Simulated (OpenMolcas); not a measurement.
# Pa⁴⁺ among point charges: CASSCF and CASPT2 levels and susceptibility

How does a field of 6 point charges split the states of Pa⁴⁺, and what χT follows?

Program: OpenMolcas 26.06. Level of theory: state-averaged CASSCF and CASPT2, spin-orbit coupling by RASSI with atomic mean-field integrals. These are calculated values, not measurements, unless marked.

## 1. What is computed

* Species: Pa⁴⁺ (protactinium, Z = 91, 87 electrons)
* Basis: ANO-RCC-VDZP [8s7p5d3f1g], 84 functions
* Scalar Hamiltonian: DKH2, point nucleus
* Inactive shells: 1s 2s 2p 3s 3p 3d 4s 4p 4d 4f 5s 5p 5d 6s 6p
* Active space: 1 electron in 7 orbitals (5f)
* Some configurations of this space: 5f
* Orbitals: optimised for the highest spin of each parity, averaged over all roots

The outer shells:

5f
```
5f [↑ ][  ][  ][  ][  ][  ][  ]
```

The ion sits among 6 point charges of -2 e arranged as an octahedron (Oh), 2.96 Å from the ion.

The work runs as a chain of OpenMolcas steps in one folder; each step below is one input file. Labels, J, g values, rates, χT and fits are worked out afterwards by a script from the matrices that RASSI stores. The input lists half of the charges; inversion (Group=XYZ) makes the rest.

## 2. GATEWAY and SEWARD: basis and integrals

The input, a.inp:

```
&GATEWAY
Coord
1

Pa 0.0 0.0 0.0
Basis=ANO-RCC-VDZP
Group=XYZ
NoMove
AngMom=0.0 0.0 0.0
AMFI
XField
3 Angstrom 0
2.960000 0.000000 0.000000 -2.000000
0.000000 2.960000 0.000000 -2.000000
0.000000 0.000000 2.960000 -2.000000
&SEWARD
```

Run with:

```sh
> OMP_NUM_THREADS=1 MOLCAS_MEM=2252 MOLCAS_PROJECT=a pymolcas a.inp > a.log
```

Output:

```text
Basis set label: PA.ANO-RCC...8S7P5D3F1G.

      Electronic valence basis set:
      ------------------
      Associated Effective Charge  91.000000 au
      Associated Actual Charge     91.000000 au
      Nuclear Model: Point charge

      Shell  nPrim  nBasis  Cartesian Spherical Contaminant
         s      27       8        X
         p      24       7        X
         d      18       5                 X
         f      14       3                 X
         g       6       1                 X
                  Relativistic Douglas-Kroll-Hess integrals:
                    - DKH order of Hamiltonian: 2
                    - DKH order of Properties : 0
                  Atomic mean-field integrals
```

## 3. CASSCF: doublets of odd parity, 7 roots

The input, a.inp:

```
&RASSCF
FileOrb=start.orb
Symmetry=2
Spin=2
nActEl=1 0 0
Inactive=21 22
Ras2=0 7
CIRoot=7 7 1
SDav=7
CIMx=300
Iter=120 100
PrWF=0.3
OrbListing=Nothing
MaxOrb=0
>>> COPY $Project.JobIph JOB001
```

start.orb holds the contracted functions of the basis, ordered by shell, or the orbitals of the step before.

Output (excerpt; [...] marks lines left out):

```text
[...]
      Number of active orbitals                  7
[...]
      Spin quantum number                      0.5
[...]
      Active orbitals                            0   7
[...]
      Number of CSFs                             7
      Number of root(s) required                 7
[...]
      Convergence after  8 iterations
[...]
      Natural orbitals and occupation numbers for root  1
      sym 2:  -0.000000   1.000000  -0.000000  -0.000000   0.000000   0.000000   0.000000
      Natural orbitals and occupation numbers for root  2
      sym 2:   0.000000  -0.000000   1.000000   0.000000   0.000000   0.000000   0.000000
      Natural orbitals and occupation numbers for root  3
      sym 2:   1.000000  -0.000000   0.000000   0.000000  -0.000000   0.000000   0.000000
::    RASSCF root number  1 Total energy: -27184.01201184
::    RASSCF root number  2 Total energy: -27184.00891612
::    RASSCF root number  3 Total energy: -27184.00891612
::    RASSCF root number  4 Total energy: -27184.00891612
::    RASSCF root number  5 Total energy: -27184.00581001
::    RASSCF root number  6 Total energy: -27184.00581001
::    RASSCF root number  7 Total energy: -27184.00581001
```

## 4. RASSI: spin-orbit coupling between the states

The input, a.inp:

```
&RASSI
NrOfJobIphs=1 7
1 2 3 4 5 6 7
IphNames
JOB001
EJob
SpinOrbit
DIPRint=1.0
SOCoupling=1000.0
Subsets=2
Property=9
'ANGMOM' 1 'ANGMOM' 2 'ANGMOM' 3 'MLTPL  1' 1 'MLTPL  1' 2 'MLTPL  1' 3
'AMFI' 1 'AMFI' 2 'AMFI' 3
SOProperty=3
'ANGMOM' 1 'ANGMOM' 2 'ANGMOM' 3
```

Output (excerpt; [...] marks lines left out):

```text
SPIN-FREE ENERGIES:
  (Shifted by EMIN (a.u.) =     -27184.0120118380)
 SF State       Relative EMIN(au)   Rel lowest level(eV)    D:o, cm**(-1)      L_eff
     1             0.0000000000        0.0000000000              0.0000         3.0
     2             0.0030957135        0.0842386553            679.4306         3.0
     3             0.0030957135        0.0842386553            679.4306         3.0
     4             0.0030957135        0.0842386553            679.4306         3.0
     5             0.0062018290        0.1687603640           1361.1441         3.0
     6             0.0062018290        0.1687603640           1361.1441         3.0
     7             0.0062018290        0.1687603640           1361.1441         3.0
     Dipole printing threshold changed to   1.00000000E+00
Eigenvalues of complex Hamiltonian:
   -----------------------------------
  (Shifted by EMIN (a.u.) =     -27184.0120118380)
 SO State       Relative EMIN(au)   Rel lowest level(eV)    D:o, cm**(-1)     J-value
     1            -0.0148600181        0.0000000000              0.0000         2.0
     2            -0.0148600181        0.0000000000              0.0000         2.0
     3            -0.0116761048        0.0866386956            698.7882         2.5
     4            -0.0116761049        0.0866386938            698.7882         1.4
     5            -0.0116761049        0.0866386938            698.7882         1.4
     6            -0.0116761048        0.0866386956            698.7882         2.5
     7             0.0138038132        0.7799825846           6290.9838         2.8
     8             0.0138038132        0.7799825846           6290.9838         2.8
     9             0.0167846885        0.8610963350           6945.2103         3.1
    10             0.0167846884        0.8610963331           6945.2103         2.5
    11             0.0167846885        0.8610963350           6945.2103         3.1
[...]
```

These steps took 2.3 s in all on 1 thread of Arm Neoverse V1, shared host.

Spin-free states, with their symmetry labels:

```csv
state,degeneracy,E (cm-1),free-ion L (%)
2A2,1,0,F (100)
2T2,3,679,F (100)
2T1,3,1361,F (100)
```

With spin-orbit coupling:

| E (cm-1) | Degeneracy | Label | 2S+1 | J | abs mJ (%) | g |
| --- | --- | --- | --- | --- | --- | --- |
| 0.0 | 2 | Γ7 | 2 | 2.50 | 3/2 (83) | 1.34 1.34 1.34 |
| 698.8 | 4 | Γ8 | 2 | 2.50 | 1/2 (50) |  |
| 6291 | 2 | Γ7 | 2 | 3.50 | 5/2 (75) | 3.35 3.35 3.35 |
| 6945 | 4 | Γ8 | 2 | 3.50 | 3/2 (37) |  |
| 7373 | 2 | Γ6 | 2 | 3.50 | 1/2 (58) | 2.67 2.67 2.67 |

Principal g values are given for doublets only; a zero marks a field direction without first-order Zeeman splitting.

Powder χT (cm³ K/mol): 0.17 at 2 K, 0.18 at 5 K, 0.18 at 10 K, 0.19 at 20 K, 0.23 at 50 K, 0.29 at 100 K, 0.35 at 150 K, 0.42 at 200 K, 0.47 at 250 K, 0.53 at 300 K.

Stevens parameters of the J = 5/2 multiplet, 699 cm⁻¹ wide (cm⁻¹): B40 = 1.938e+00, B44 = 9.729e+00.

Orbitals of the lowest block (energies include the constant potential of the surroundings):

| shell | space | energy (hartree) | mean occupation | ⟨r²⟩ (bohr²) |
| --- | --- | --- | --- | --- |
| 1s | inactive | -4148.7774 | 2.000 | 0.000241 |
| 2s | inactive | -779.3856 | 2.000 | 0.00396 |
| 2p | inactive | -656.0847 | 6.000 | 0.00350 |
| 3s | inactive | -198.6227 | 2.000 | 0.0258 |
| 3p | inactive | -163.6151 | 6.000 | 0.0273 |
| 3d | inactive | -130.0753 | 10.000 | 0.0230 |
| 4s | inactive | -51.3468 | 2.000 | 0.120 |
| 4p | inactive | -39.6501 | 6.000 | 0.138 |
| 4d | inactive | -26.8138 | 10.000 | 0.152 |
| 4f | inactive | -13.3575 | 14.000 | 0.153 |
| 5s | inactive | -11.2378 | 2.000 | 0.527 |
| 5p | inactive | -7.5164 | 6.000 | 0.658 |
| 5d | inactive | -3.1570 | 10.000 | 0.928 |
| 5f | RAS2 |  | 1.000 | 2.24 |
| 6s | inactive | -1.2062 | 2.000 | 2.54 |
| 6p | inactive | -0.1557 | 6.000 | 3.49 |

## 5. CASPT2: IPEA 0.25, imaginary shift 0.1 (closed shells correlated: 6s 6p)

The input, a.inp:

```
>>> COPY JOB001 $Project.JobIph
&CASPT2
Multistate=7 1 2 3 4 5 6 7
NoMult
Frozen=20 19
IPEA=0.25
Imaginary=0.1
MaxIter=60
WThr=0.0 0.3 0.05
PrWF=0.5
NoMix
```

Output:

```text
Orbital specifications:
      -----------------------

      Symmetry species                           1   2
                                                ag  au
      Frozen orbitals                           20  19
      Inactive orbitals                          1   3
      Active orbitals                            0   7
      Secondary orbitals                        21  13
      Deleted orbitals                           0   0
      Number of basis functions                 42  42
Type of calculation                        SS-CASPT2
      Fock operator                              state-specific
      IPEA shift                                 0.25
      Real shift                                 0.00
      Imaginary shift                            0.10
      The input orbitals will be transformed to quasi-canonical
Reference energy:      -27184.0120118380
      E2 (Non-variational):      -0.1520141764
      Shift correction:          -0.0001530420
      E2 (Variational):          -0.1521672184
      Total energy:          -27184.1641790564
      Residual norm:              0.0000000797
      Reference weight:           0.95557
      Contributions to the CASPT2 correlation energy
      Active & Virtual Only:         -0.0000000000
      One Inactive Excited:          -0.0321571793
      Two Inactive Excited:          -0.1198569971
Reference energy:      -27184.0089161245
      E2 (Non-variational):      -0.1529867027
      Shift correction:          -0.0001599816
      E2 (Variational):          -0.1531466843
      Total energy:          -27184.1620628088
      Residual norm:              0.0000001073
      Reference weight:           0.95473
      Contributions to the CASPT2 correlation energy
      Active & Virtual Only:         -0.0000000000
      One Inactive Excited:          -0.0330791568
      Two Inactive Excited:          -0.1199075459
::    CASPT2 Root  1     Total energy: -27184.16417906
::    CASPT2 Root  2     Total energy: -27184.16206281
::    CASPT2 Root  3     Total energy: -27184.16225020
::    CASPT2 Root  4     Total energy: -27184.16225027
::    CASPT2 Root  5     Total energy: -27184.15879612
::    CASPT2 Root  6     Total energy: -27184.15879612
::    CASPT2 Root  7     Total energy: -27184.15812973
```

Time for this run: 1.8 s (1 thread of Arm Neoverse V1, shared host).

SS-CASPT2: lowest energy less the reference's lowest, -0.1522 hartree; reference weights 0.955 to 0.956.

Spin-free states, with their symmetry labels:

| state | degeneracy | E (cm-1) | free-ion L (%) |
| --- | --- | --- | --- |
| 2A2 | 1 | 0 | F (100) |
| 2T2 | 3 | 437 | F (100) |
| 2T1 | 3 | 1230 | F (100) |

With spin-orbit coupling:

| E (cm-1) | Degeneracy | Label | 2S+1 | J | abs mJ (%) | g |
| --- | --- | --- | --- | --- | --- | --- |
| 0 | 2 | Γ7 | 2 | 2.50 | 3/2 (83) | 1.38 1.38 1.38 |
| 650 | 4 | Γ8 | 2 | 2.50 | 1/2 (50) |  |
| 6300 | 2 | Γ7 | 2 | 3.50 | 5/2 (75) | 3.38 3.38 3.38 |
| 6880 | 4 | Γ8 | 2 | 3.50 | 3/2 (37) |  |
| 7370 | 2 | Γ6 | 2 | 3.50 | 1/2 (58) | 2.67 2.67 2.67 |

Powder χT (cm³ K/mol): 0.18 at 2 K, 0.18 at 5 K, 0.19 at 10 K, 0.20 at 20 K, 0.24 at 50 K, 0.31 at 100 K, 0.37 at 150 K, 0.44 at 200 K, 0.50 at 250 K, 0.55 at 300 K.

## 6. The methods side by side

A. CASSCF
B. SS-CASPT2, IPEA 0.25, imaginary shift 0.1 (closed shells correlated: 6s 6p)

```csv
method,ground state,first state of that spin (cm-1),first gap with spin-orbit (cm-1),χT at 300 K
A,2A2,2T2 679.4,698.8,0.53
B,2A2,2T2 437,649.9,0.55
```

## 7. Outcome

| quantity | value |
| --- | --- |
| method | SS-CASPT2, IPEA 0.25, imaginary shift 0.1 (closed shells correlated: 6s 6p) |
| spin-free ground state | 2A2, 1-fold in its orbital part |
| first state of the same spin within the active space | 2T2 at 437 cm⁻¹ |
| lowest level | 2-fold Γ7, g = 1.38, 1.38, 1.38 |
| next level | 649.9 cm⁻¹ |
| χT at 300 K | 0.55 cm³ K/mol |
| effective moment at 300 K | 2.10 μB |

Cost by method:

```
                                              method  time of its own steps  time with the reference
                                           A. CASSCF                  2.3 s                    2.3 s
B. SS-CASPT2, IPEA 0.25, imaginary shift 0.1, +6s 6p                  1.8 s                      4 s
```

Times are of one thread on a shared host.

In words: The spin-free ground state (2A2) comes to 100 % from free-ion F terms and keeps the highest spin of the shell. CASPT2 does not keep the components of a term degenerate, and the means are used. Point charges carry no covalency, so the field is a model and not that of real ligands.
